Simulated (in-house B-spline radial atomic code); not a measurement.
# Yb: ionisation energy by several methods

Wanted: one ionisation energy, Yb to configuration [Xe] 4f14 6s1, up the ladder of functionals.

Method: scalar-relativistic (X2C), several functionals, spin-polarised, exact exchange averaged over the configuration; spherical all-electron atom at the radial basis limit. Code: in-house B-spline radial atomic code version 1.

## 1. The system

| Item | Value |
| --- | --- |
| element | ytterbium (Z = 70) |
| charge | 0 |
| electrons | 70 |
| configuration | [Xe] 4f14 6s2 |
| nucleus | Fermi, rms radius 5.311 fm |

Outer shells as boxes (Hund's rule):

[Xe] 4f14 6s2
```
[Xe] core
4f [↑↓][↑↓][↑↓][↑↓][↑↓][↑↓][↑↓]
6s [↑↓]
```

Where spins are not typed, each open shell is filled with up spins first.

## 2. B3LYP, a global hybrid

The run's settings:

```ini
Z = 70
electrons = 70.0
configuration = [Xe] 4f14 6s2
hamiltonian = x2c
method = b3lyp
spin_polarised = True
nucleus = fermi
rms_radius = 5.3108
mass_number = 174
atomic_mass = 173.938867545
speed_of_light = 137.035999084
exact_exchange = averaged over the configuration
```

Run with:

```console
$ python run_scf.py task.json out
```

task.json lists these runs, among others, and the program works through them in turn.

## 3. HSE06, a range-separated hybrid

Settings: those of step 2 with these lines changed.

```diff
@@ -4,3 +4,3 @@
 hamiltonian = x2c
-method = b3lyp
+method = hse06
 spin_polarised = True
```

## 4. TPSSh, a global hybrid

Settings: those of step 3 with these lines changed.

```diff
@@ -4,3 +4,3 @@
 hamiltonian = x2c
-method = hse06
+method = tpssh
 spin_polarised = True
```

## 5. PBE0, a global hybrid

Settings: those of step 4 with these lines changed.

```diff
@@ -4,3 +4,3 @@
 hamiltonian = x2c
-method = tpssh
+method = pbe0
 spin_polarised = True
```

## 6. CAM-B3LYP, a range-separated hybrid

Settings: those of step 5 with these lines changed.

```diff
@@ -4,3 +4,3 @@
 hamiltonian = x2c
-method = pbe0
+method = camb3lyp
 spin_polarised = True
```

The tabulated ionisation energy is 6.25416 ± 1.2e-05 eV (measured; NIST Atomic Spectra Database). What does each method give, and which comes nearest?

As calculated:

| method | rung | total energy (hartree) | ΔSCF (eV) | −ε highest (eV) | ΔSCF less tabulated (eV) |
| --- | --- | --- | --- | --- | --- |
| B3LYP | global hybrid | -14060.1017 | 6.369 | 4.359 (6s up) | +0.115 |
| TPSSh | global hybrid | -14059.3672 | 6.107 | 4.002 (4f up) | -0.148 |
| PBE0 | global hybrid | -14059.5505 | 6.155 | 4.432 (6s up) | -0.099 |
| HSE06 | range-separated hybrid | -14059.3541 | 6.167 | 4.114 (6s up) | -0.087 |
| CAM-B3LYP | range-separated hybrid | -14060.6540 | 6.286 | 5.333 (6s up) | +0.032 |

What this shows: Against the tabulated ionisation energy, 6.25416 ± 1.2e-05 eV (measured; NIST Atomic Spectra Database), the best here is CAM-B3LYP (+0.032 eV) and the worst TPSSh (-0.148 eV, or 2.4 %). Relativistic terms that these runs lack can be as large as the gaps between close methods, so the nearest may be so by luck. Spin-orbit coupling is left out. ΔSCF removes a 6s electron, which is not the highest level in every run, so the two columns can refer to different electrons.

**Sources of the measured values.**

NIST Atomic Spectra Database reports: ionisation energy of Yb 6.25416 eV.

Timing: 5 timed runs behind this took 1.2 to 7.8 s of wall time each (median 1.4 s), on one thread (processor not recorded).
